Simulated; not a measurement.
# (MgO)3 ring (Mg₃O₃): one molecule under many settings

Aim: run (MgO)3 ring (Mg₃O₃) under a spread of inputs, and see what each costs and gives.

Program: an electronic-structure code, Gaussian basis. Level of theory: the settings change from run to run. These are calculated values, not measurements.

### 1 The molecule

An earlier PBE0-D4/def2-SVP relaxation fixed the geometry.

6 atoms, charge 0, spin multiplicity 1.

Atoms are counted from 1 here; the program's logs count them from 0.

Bond lengths: Mg1–O2 1.837 Å, Mg1–O6 1.837 Å, O2–Mg3 1.837 Å, Mg3–O4 1.837 Å, O4–Mg5 1.837 Å, Mg5–O6 1.837 Å. Angles: O2–Mg1–O6 132.9°, Mg1–O2–Mg3 107.1°, O2–Mg3–O4 132.9°, Mg3–O4–Mg5 107.1°, O4–Mg5–O6 132.9°, Mg1–O6–Mg5 107.1°.

### 2 BLYP/6-31G*

Options: atoms shaken by 0.08 Å.

in.yaml

```yaml
crystal:
  periodic: [false, false, false]
  atoms:
    - {symbol: Mg, position_ang: [1.578030, 0.314641, -0.900809]}
    - {symbol: O, position_ang: [-0.066777, 1.123394, -1.409466]}
    - {symbol: Mg, position_ang: [-1.438044, 0.786499, -0.285327]}
    - {symbol: O, position_ang: [-1.569076, -0.334874, 0.985312]}
    - {symbol: Mg, position_ang: [-0.090645, -1.115584, 1.384065]}
    - {symbol: O, position_ang: [1.654893, -0.798336, 0.525760]}
basis:
  gaussian: {orbitals: "6-31G*"}
hamiltonian: {xc: {name: BLYP}}
```

Started as:

```
$ dft run in.yaml --threads 4 --pin off --events-out ev --progress --plain --max-ram 3916MiB
```

Output:

```text
Functional definition: BLYP
  name "BLYP"
  cite "Becke, Phys. Rev. A 38, 3098 (1988) doi:10.1103/PhysRevA.38.3098"
  cite "Lee, Yang & Parr, Phys. Rev. B 37, 785 (1988) doi:10.1103/PhysRevB.37.785"
  parameter beta = 0.0042
  parameter a = 0.04918
  parameter b = 0.132
  parameter c = 0.2533
  parameter d = 0.349
  exchange = b88_x(beta = beta)
  correlation = lyp_c(a = a, b = b, c = c, d = d)
1023 factors; their error is unknown
mean field evaluation 1: about -22442.1121 eV, gradient 1.3e2 eV
mean field evaluation 2: about -21958.7112 eV, gradient 3.1e2 eV
mean field evaluation 4: about -22475.8414 eV, gradient 2.5e1 eV
mean field evaluation 8: about -22477.1504 eV, gradient 6.8e-1 eV
mean field evaluation 16: about -22477.0640 eV, gradient 2.7e-4 eV
mean field -22477.06402358 eV, -826.0168673655 hartree, gradient 5.3e-5 eV, S^2 0.000000; 0 other end points of the search recorded, 0 dependent functions left out
reference -22477.06432475 eV, -826.0168784330 hartree; 30, 30 occupied and 72, 72 virtual orbitals, 1023 factors
Total energy: -22477.06432475 eV, -826.0168784330 hartree
```

It took 0.9 s on 4 threads of Arm Neoverse V2, shared host.

### 3 r2SCAN/cc-pVTZ

Options: D3(BJ) dispersion, the search for lower states set to full.

in.yaml

```yaml
crystal:
  periodic: [false, false, false]
  atoms:
    - {symbol: Mg, position_ang: [1.443772, 0.286979, -0.861553]}
    - {symbol: O, position_ang: [0.005486, 1.230215, -1.505648]}
    - {symbol: Mg, position_ang: [-1.439248, 0.791126, -0.460102]}
    - {symbol: O, position_ang: [-1.645972, -0.327585, 0.981767]}
    - {symbol: Mg, position_ang: [-0.004548, -1.078242, 1.321562]}
    - {symbol: O, position_ang: [1.640500, -0.902492, 0.523974]}
basis:
  gaussian: {orbitals: cc-pVTZ}
hamiltonian: {xc: {name: r2SCAN}, dispersion: d3bj}
scf: {lower_state_search: full}
output: {forces: true}
```

Launched as before.

Output, shortened:

```text
Warning: the engine holds no damping parameters fitted to this dispersion correction and functional, so the run takes those fitted to r2scan beside the three-body term, which d3bj leaves out (hamiltonian.dispersion, under Limitations)
Functional definition: r2SCAN
  name "r2SCAN"
  cite "Furness, Kaplan, Ning, Perdew & Sun, J. Phys. Chem. Lett. 11, 8208 (2020) doi:10.1021/acs.jpclett.0c02405"
  cite "Furness, Kaplan, Ning, Perdew & Sun, J. Phys. Chem. Lett. 11, 9248 (2020) doi:10.1021/acs.jpclett.0c03077"
  parent r2scan
[...]
1323 factors; their error is unknown
[...]
mean field -22477.26027759 eV, -826.0240795673 hartree, gradient 5.9e-6 eV, S^2 0.000000; 1 other end points of the search recorded, 0 dependent functions left out
[...]
reference -22477.26029789 eV, -826.0240803131 hartree; 30, 30 occupied and 162, 162 virtual orbitals, 1323 factors
Total energy: -22477.30490817 eV, -826.0257197108 hartree
Atom 0 at     1.443772     0.286979    -0.861553 Å, force    -0.296115    -0.058317     0.177395 eV/Å
Atom 1 at     0.005486     1.230215    -1.505648 Å, force    -0.000339     0.018030    -0.024357 eV/Å
Atom 2 at    -1.439248     0.791126    -0.460102 Å, force     0.295547    -0.161446     0.095011 eV/Å
Atom 3 at    -1.645972    -0.327585     0.981767 Å, force    -0.025588    -0.004891     0.015392 eV/Å
Atom 4 at    -0.004548    -1.078242     1.321562 Å, force     0.000840     0.220381    -0.271937 eV/Å
Atom 5 at     1.640500    -0.902492     0.523974 Å, force     0.025655    -0.013756     0.008495 eV/Å
Dipole moment:    -0.000039    -0.000235    -0.000132 e Å
```

Wall time 9 s (4 threads of Arm Neoverse V2, shared host).

Largest force 0.350 eV/Å, dipole 0.00 D.

### 4 wB97/x2c-TZVPPall

This run has atoms shaken by 0.15 Å, a point charge of -1.00 e beside it, the search for lower states set to off.

in.yaml

```yaml
crystal:
  periodic: [false, false, false]
  atoms:
    - {symbol: Mg, position_ang: [1.217815, 0.364277, -0.841928]}
    - {symbol: O, position_ang: [-0.056454, 1.080050, -1.309948]}
    - {symbol: Mg, position_ang: [-1.731052, 1.026473, -0.529587]}
    - {symbol: O, position_ang: [-1.749881, -0.489473, 0.924530]}
    - {symbol: Mg, position_ang: [0.158778, -0.998068, 1.175235]}
    - {symbol: O, position_ang: [1.624716, -0.977648, 0.626110]}
basis:
  gaussian: {orbitals: x2c-TZVPPall, point_charges: [{charge: -1.00, position_ang: [4.378, 0.779, -0.350]}]}
hamiltonian: {xc: {name: wB97}}
scf: {lower_state_search: off}
output: {forces: true}
```

Same command.

Output, shortened:

```text
Functional definition: wB97
  name "wB97"
  cite "Chai & Head-Gordon, J. Chem. Phys. 128, 084106 (2008) doi:10.1063/1.2834918"
  cite "Becke, J. Chem. Phys. 107, 8554 (1997) doi:10.1063/1.475007"
[...]
  # The coefficients of nought are those of the uniform gas.
[...]
      + integral(e_c_pw_opposite_spin*poly(b97_u_opposite, 1, cos1, cos2, cos3, cos4))
[...]
1317 factors; their error is unknown
450 factors; integrals over basis functions are off by at most 1.7e-5 eV
[...]
mean field -22507.38766548 eV, -827.1312406512 hartree, gradient 5.8e-6 eV, S^2 0.000000; 0 other end points of the search recorded, 0 dependent functions left out
[...]
reference -22507.38765062 eV, -827.1312401049 hartree; 30, 30 occupied and 159, 159 virtual orbitals, 1317 factors
Total energy: -22507.38765062 eV, -827.1312401049 hartree
Relativity: scalar
Atom 0 at     1.217815     0.364277    -0.841928 Å, force    11.339865    -5.742380     4.358863 eV/Å
Atom 1 at    -0.056454     1.080050    -1.309948 Å, force    -9.736003     5.543497    -3.444540 eV/Å
Atom 2 at    -1.731052     1.026473    -0.529587 Å, force     1.382691    -2.713489     1.851227 eV/Å
Atom 3 at    -1.749881    -0.489473     0.924530 Å, force     0.830426     1.711468    -1.307297 eV/Å
Atom 4 at     0.158778    -0.998068     1.175235 Å, force    -9.949524    -0.242850     3.360722 eV/Å
Atom 5 at     1.624716    -0.977648     0.626110 Å, force     6.757593     1.167066    -4.349936 eV/Å
Dipole moment:     0.216181     0.996141    -0.651314 e Å
Checks for a lower state left out: stability, starts, cluster_reference, orbital_swaps, neighbouring_geometries, increment
```

It took 3.5 s on 4 threads of Arm Neoverse V2, shared host.

Largest force 13.438 eV/Å, dipole 5.81 D.

### 5 PBEsol/ANO-RCC-VTZP

This run has charge +1, multiplicity 2, atoms shaken by 0.15 Å, D3(BJ) dispersion.

in.yaml

```yaml
crystal:
  periodic: [false, false, false]
  atoms:
    - {symbol: Mg, position_ang: [1.715649, 0.294113, -1.003307]}
    - {symbol: O, position_ang: [-0.040516, 1.097894, -1.678913]}
    - {symbol: Mg, position_ang: [-1.549984, 0.881910, -0.671123]}
    - {symbol: O, position_ang: [-1.569216, -0.226343, 0.797924]}
    - {symbol: Mg, position_ang: [-0.452684, -0.863520, 1.285271]}
    - {symbol: O, position_ang: [1.764364, -0.832551, 0.427668]}
basis:
  gaussian: {orbitals: ANO-RCC-VTZP}
total_charge: 1
magnetization: {spin_polarized: true, initial_magnetization: 1}
hamiltonian: {xc: {name: PBEsol}, dispersion: d3bj}
scf: {omitted_lower_state_checks: [starts]}
output: {forces: true}
```

Launched as before.

Output, shortened:

```text
Functional definition: PBEsol
  name "PBEsol"
  cite "Perdew et al., Phys. Rev. Lett. 100, 136406 (2008) doi:10.1103/PhysRevLett.100.136406"
  cite "Perdew, Burke & Ernzerhof, Phys. Rev. Lett. 77, 3865 (1996) doi:10.1103/PhysRevLett.77.3865"
  parent pbesol
[...]
1710 factors; their error is unknown
[...]
mean field -22427.75795183 eV, -824.2049026494 hartree, gradient 2.2e-6 eV, S^2 0.759203; 0 other end points of the search recorded, 0 dependent functions left out
[...]
reference -22427.75805752 eV, -824.2049065336 hartree; 30, 29 occupied and 162, 163 virtual orbitals, 1710 factors
Total energy: -22427.83860182 eV, -824.2078664818 hartree
Relativity: scalar
Atom 0 at     1.715649     0.294113    -1.003307 Å, force    -1.518256     1.127394    -0.934916 eV/Å
Atom 1 at    -0.040516     1.097894    -1.678913 Å, force     1.957631    -0.720624     0.360569 eV/Å
Atom 2 at    -1.549984     0.881910    -0.671123 Å, force    -0.467534    -0.231731     0.421653 eV/Å
Atom 3 at    -1.569216    -0.226343     0.797924 Å, force   -20.482607    12.156908    -9.484826 eV/Å
Atom 4 at    -0.452684    -0.863520     1.285271 Å, force    22.156734   -12.032371     8.856555 eV/Å
Atom 5 at     1.764364    -0.832551     0.427668 Å, force    -1.645968    -0.299576     0.780965 eV/Å
Dipole moment:     0.141740     0.222919    -0.066425 e Å
Checks for a lower state left out: starts
```

It took 16 s on 4 threads of Arm Neoverse V2, shared host; peak memory 0.8 GiB.

Largest force 26.723 eV/Å, ⟨S²⟩ 0.759.

### 6 All runs side by side

```
              level  charge  multiplicity              geometry  functions  energy (eV)   time
        BLYP/6-31G*       0             1                shaken        102   -22477.064  0.9 s
     r2SCAN/cc-pVTZ       0             1               relaxed        192   -22477.305    9 s
  wB97/x2c-TZVPPall       0             1  shaken, point charge        189   -22507.388  3.5 s
PBEsol/ANO-RCC-VTZP       1             2                shaken        192   -22427.839   16 s
```

### 7 What came out

| quantity | value |
| --- | --- |
| runs | 4 |
| quickest | BLYP/6-31G*, 0.9 s |
| slowest | PBEsol/ANO-RCC-VTZP, 16 s |

In words: The runs differ in state or geometry as well as level, so their energies can't be set against each other. PBEsol/ANO-RCC-VTZP took 18 times as long as BLYP/6-31G*. The jobs differ in tasks and options as well as level. At the PBE0-D4/def2-SVP geometry and in the same state, the sound runs without point charges leave forces up to 0.35 eV/Å (r2SCAN/cc-pVTZ).
